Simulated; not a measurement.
# GeO (singlet): correlated methods under varied settings at distance Ge1–O2 = 1.783 Å, part 2 of 2

Gaussian basis; the settings change from run to run. The steps go on from the part before.

## (5) NEVPT4(SD)(8,7)/6-31G

Contents of in.yaml:

```yaml
crystal:
  periodic: [false, false, false]
  atoms:
    - {symbol: Ge, position_ang: [0.000000, 0.000000, 0.000000]}
    - {symbol: O, position_ang: [0.000000, 0.000000, 1.783000]}
basis:
  gaussian: {orbitals: 6-31G}
correlation: {method: fic_nevpt4_sd, electrons: outside_noble_gas, active_space: {window: {electrons: 8, orbitals: 7}}}
accuracy: high
```

The run is started by

```
> dft run in.yaml --threads 1 --pin off --events-out ev --progress --plain --max-ram 2393MiB
```

The log of the run:

```text
Functional definition: HF
  name "HF"
  cite "Fock, Z. Phys. 61, 126 (1930) doi:10.1007/BF01340294"
  parent pbe
  exchange = exact_x
  correlation = 0
571 factors; integrals over basis functions are off by at most 3.7e-9 eV
mean field evaluation 1: about -58492.9182 eV, gradient 5.2e1 eV
mean field evaluation 2: about -58492.9644 eV, gradient 5.2e1 eV
mean field evaluation 4: about -58499.7070 eV, gradient 3.4e0 eV
mean field evaluation 8: about -58499.7842 eV, gradient 4.8e-1 eV
mean field evaluation 16: about -58499.7858 eV, gradient 2.2e-8 eV
mean field -58499.78583865 eV, -2149.8274769913 hartree, gradient 2.0e-8 eV, S^2 0.000000; 0 other end points of the search recorded, 0 dependent functions left out; unrestricted orbitals would lower it
reference -58499.78583865 eV, -2149.8274769913 hartree; 20, 20 occupied and 18, 18 virtual orbitals, 571 factors
state -58503.89376836 eV, -2149.9784406238 hartree
state -58503.89376836 eV, -2149.9784406238 hartree; corrected -58505.90134764 eV, -2150.0522178015 hartree
Total energy: -58505.90134764 eV, -2150.0522178015 hartree
```

It took 1.4 s on 1 thread of Intel Xeon 6975P-C, shared host.

From the report: 321 determinants; active occupations 1.99, 1.95, 1.92, 1.92, 0.08, 0.08, 0.05.

## (6) MP2 on UHF/6-31G

Contents of in.yaml:

```yaml
crystal:
  periodic: [false, false, false]
  atoms:
    - {symbol: Ge, position_ang: [0.000000, 0.000000, 0.000000]}
    - {symbol: O, position_ang: [0.000000, 0.000000, 1.783000]}
basis:
  gaussian: {orbitals: 6-31G}
magnetization: {spin_polarized: true, initial_magnetization: 0}
correlation: {method: mp2, electrons: all}
output: {forces: true}
```

Same command.

The log of the run, cut to the lines that bear on the results:

```text
Functional definition: HF
  name "HF"
  cite "Fock, Z. Phys. 61, 126 (1930) doi:10.1007/BF01340294"
  parent pbe
[...]
328 factors; integrals over basis functions are off by at most 5.9e-4 eV
[...]
mean field -58500.19623626 eV, -2149.8425588254 hartree, gradient 6.7e-6 eV, S^2 0.721164; 16 other end points of the search recorded, 0 dependent functions left out
reference -58500.19623626 eV, -2149.8425588254 hartree; 20, 20 occupied and 18, 18 virtual orbitals, 328 factors
second order -9.78272259 eV of doubles, -0.00000000 eV of singles
[...]
Total energy: -58509.97895885 eV, -2150.2020672496 hartree
Atom 0 at     0.000000     0.000000     0.000000 Å, force     0.000000     0.000000     5.241484 eV/Å
Atom 1 at     0.000000     0.000000     1.783000 Å, force    -0.000000    -0.000000    -5.241484 eV/Å
Dipole moment:     0.000000     0.000000    -0.790120 e Å
```

Wall time 2.1 s (1 thread of Intel Xeon 6975P-C, shared host).

From the report: ⟨S²⟩ of the determinant 0.721 (pure singlet: 0.00). The determinant is far from a pure spin state, so its energy mixes those of several spin states (harmless only where they are near-degenerate, as at dissociation).

## (7) BCCD on RHF/cc-pVDZ

Contents of in.yaml:

```yaml
crystal:
  periodic: [false, false, false]
  atoms:
    - {symbol: Ge, position_ang: [0.000000, 0.000000, 0.000000]}
    - {symbol: O, position_ang: [0.000000, 0.000000, 1.783000]}
basis:
  gaussian: {orbitals: cc-pVDZ, fitting: {mean_field: def2-universal-jkfit}}
magnetization: {spin_polarized: false}
correlation: {method: bccd, electrons: all}
scf: {lower_state_search: full}
output: {forces: true}
```

Same command.

The log of the run, cut to the lines that bear on the results:

```text
Functional definition: HF
  name "HF"
  cite "Fock, Z. Phys. 61, 126 (1930) doi:10.1007/BF01340294"
  parent pbe
[...]
343 factors; integrals over basis functions are off by at most 9.1e-2 eV
[...]
mean field -58508.74649767 eV, -2150.1567751367 hartree, gradient 1.1e-6 eV, S^2 0.000000; 0 other end points of the search recorded, 0 dependent functions left out; unrestricted orbitals would lower it
[...]
reference -58508.74649767 eV, -2150.1567751367 hartree; 20, 20 occupied and 21, 21 virtual orbitals, 343 factors
second order -8.94165903 eV of doubles, -0.00000000 eV of singles
cycle   1  -7.36465772 eV  change     1.6e0 eV  update   2.5e-1
[...]
cycle  13  -8.57013410 eV  change   -9.1e-6 eV  update   1.3e-6
WARN: the results are in doubt because among natural orbitals full CI differs from the method by -0.366 eV
[...]
Total energy: -58517.31663177 eV, -2150.4717217557 hartree
Atom 0 at     0.000000     0.000000     0.000000 Å, force    -0.000000    -0.000000     5.138715 eV/Å
Atom 1 at     0.000000     0.000000     1.783000 Å, force     0.000000     0.000000    -5.138715 eV/Å
Dipole moment:    -0.000000    -0.000000    -0.707394 e Å
In doubt: among natural orbitals full CI differs from the method by -0.366 eV
```

Wall time 2.2 s (1 thread of Intel Xeon 6975P-C, shared host).

From the report: correlation -8.5701 eV; largest double amplitude 0.09. Mind the lines of doubt at the end of the log.

## (8) MP2 on RHF/cc-pVTZ

Contents of in.yaml:

```yaml
crystal:
  periodic: [false, false, false]
  atoms:
    - {symbol: Ge, position_ang: [0.000000, 0.000000, 0.000000]}
    - {symbol: O, position_ang: [0.000000, 0.000000, 1.783000]}
basis:
  gaussian: {orbitals: cc-pVTZ, point_charges: [{charge: 1.00, position_ang: [2.952, 0.308, -0.818]}]}
magnetization: {spin_polarized: false}
correlation: {method: mp2, electrons: outside_noble_gas}
scf: {lower_state_search: off}
output: {forces: true}
```

Same command.

The log of the run, cut to the lines that bear on the results:

```text
Functional definition: HF
  name "HF"
  cite "Fock, Z. Phys. 61, 126 (1930) doi:10.1007/BF01340294"
  parent pbe
[...]
466 factors; integrals over basis functions are off by at most 1.2e-3 eV
[...]
mean field -58511.18151812 eV, -2150.2462604877 hartree, gradient 1.9e-6 eV, S^2 0.000000; 0 other end points of the search recorded, 0 dependent functions left out; unrestricted orbitals would lower it
15 core orbitals not correlated: weight in the atoms' cores, before any rotation towards them, 0.997 or more for the frozen orbitals, at most 0.003 for the correlated occupied ones
reference -58511.18151812 eV, -2150.2462604877 hartree; 5, 5 occupied and 53, 53 virtual orbitals, 466 factors
second order -10.21087269 eV of doubles, -0.00000000 eV of singles
[...]
Total energy: -58521.39239082 eV, -2150.6215031381 hartree
Atom 0 at     0.000000     0.000000     0.000000 Å, force     0.121965     0.012725     3.780336 eV/Å
Atom 1 at     0.000000     0.000000     1.783000 Å, force     0.138545     0.014455    -3.936205 eV/Å
Dipole moment:    -0.434337    -0.045317    -0.363616 e Å
Checks for a lower state left out: starts, cluster_reference, orbital_swaps, neighbouring_geometries, increment
```

Wall time 0.84 s (1 thread of Intel Xeon 6975P-C, shared host).

## (9) CISD/cc-pVDZ

Contents of in.yaml:

```yaml
crystal:
  periodic: [false, false, false]
  atoms:
    - {symbol: Ge, position_ang: [0.000000, 0.000000, 0.000000]}
    - {symbol: O, position_ang: [0.000000, 0.000000, 1.783000]}
basis:
  gaussian: {orbitals: cc-pVDZ, point_charges: [{charge: -0.50, position_ang: [4.613, -0.511, 0.769]}]}
correlation: {active_space: {ras: {orbitals: [10, 0, 21], electrons: 20, max_holes: 2, max_particles: 2}, fixed_orbitals: true}}
```

The command is unchanged.

The log of the run:

```text
Functional definition: HF
  name "HF"
  cite "Fock, Z. Phys. 61, 126 (1930) doi:10.1007/BF01340294"
  parent pbe
  exchange = exact_x
  correlation = 0
458 factors; integrals over basis functions are off by at most 6.5e-4 eV
mean field evaluation 1: about -58502.1429 eV, gradient 5.2e1 eV
mean field evaluation 2: about -58502.1711 eV, gradient 5.2e1 eV
mean field evaluation 4: about -58508.7070 eV, gradient 3.8e0 eV
mean field evaluation 8: about -58508.7929 eV, gradient 3.4e-1 eV
mean field evaluation 16: about -58508.7939 eV, gradient 1.2e-6 eV
mean field -58508.79392075 eV, -2150.1585179025 hartree, gradient 1.2e-6 eV, S^2 0.000000; 0 other end points of the search recorded, 0 dependent functions left out
reference -58508.79392075 eV, -2150.1585179025 hartree; 20, 20 occupied and 21, 21 virtual orbitals, 458 factors
state -58516.47127007 eV, -2150.4406552864 hartree
Total energy: -58516.47127007 eV, -2150.4406552864 hartree
```

Wall time 1.3 s (1 thread of Intel Xeon 6975P-C, shared host).

From the report: 63,421 determinants.

## (10) CCSD(T) on RHF/cc-pVTZ

Contents of in.yaml:

```yaml
crystal:
  periodic: [false, false, false]
  atoms:
    - {symbol: Ge, position_ang: [0.000000, 0.000000, 0.000000]}
    - {symbol: O, position_ang: [0.000000, 0.000000, 1.783000]}
basis:
  gaussian: {orbitals: cc-pVTZ}
magnetization: {spin_polarized: false}
correlation: {method: ccsd_t, electrons: valence}
```

Same command.

The log of the run, cut to the lines that bear on the results:

```text
Functional definition: HF
  name "HF"
  cite "Fock, Z. Phys. 61, 126 (1930) doi:10.1007/BF01340294"
  parent pbe
[...]
466 factors; integrals over basis functions are off by at most 1.2e-3 eV
[...]
mean field -58511.49041690 eV, -2150.2576123085 hartree, gradient 8.8e-6 eV, S^2 0.000000; 0 other end points of the search recorded, 0 dependent functions left out; unrestricted orbitals would lower it
10 core orbitals not correlated: weight in the atoms' cores, before any rotation towards them, 1.000 or more for the frozen orbitals, at most 0.000 for the correlated occupied ones
reference -58511.49041690 eV, -2150.2576123085 hartree; 10, 10 occupied and 53, 53 virtual orbitals, 466 factors
second order -11.82262506 eV of doubles, -0.00000000 eV of singles
cycle   1  -10.44835796 eV  change     1.4e0 eV  update   2.3e-1
[...]
cycle  12  -11.39794806 eV  change   -6.0e-6 eV  update   5.0e-6
perturbative correction -0.79431027 eV, -0.0291903642 hartree
Total energy: -58523.68267524 eV, -2150.7056695382 hartree
```

Wall time 1.3 s (1 thread of Intel Xeon 6975P-C, shared host).

From the report: correlation -12.1923 eV; T1 0.033; largest double amplitude 0.08.

## (11) The runs in one table

 † marks a result that the program doubts.

```tsv
level	correlated	functions	energy (eV)	time
MRCISD+Q(2,3)/cc-pVDZ (excited root 2 of an average)	outside noble gas	41	-58512.8491	2.9 s
MP2 on UHF/aug-cc-pVDZ	valence	59	-58516.5840	6 s
MRCISD+Q(12,7)/STO-3G (mean of several states)	valence	23	-57838.1308	2.5 s
NEVPT4(SD)(8,7)/6-31G	outside noble gas	38	-58505.9013	1.4 s
MP2 on UHF/6-31G	all	38	-58509.9790	2.1 s
BCCD on RHF/cc-pVDZ †	all	41	-58517.3166	2.2 s
MP2 on RHF/cc-pVTZ (beside a point charge)	outside noble gas	73	-58521.3924	0.84 s
CISD/cc-pVDZ (beside a point charge)	valence	41	-58516.4713	1.3 s
CCSD(T) on RHF/cc-pVTZ	valence	73	-58523.6827	1.3 s
```

## (12) Outcome

The summary covers parts 1 to 2.

| quantity | value |
| --- | --- |
| runs | 9 |
| quickest | MP2 on RHF/cc-pVTZ (beside a point charge), 0.84 s |
| slowest | MP2 on UHF/aug-cc-pVDZ, 6 s |

What this shows: Total energies in different bases, with other cores or another treatment of relativity can't be set against each other. MP2 on UHF/aug-cc-pVDZ took 7 times as long as MP2 on RHF/cc-pVTZ (beside a point charge); the jobs differ in more than the method.
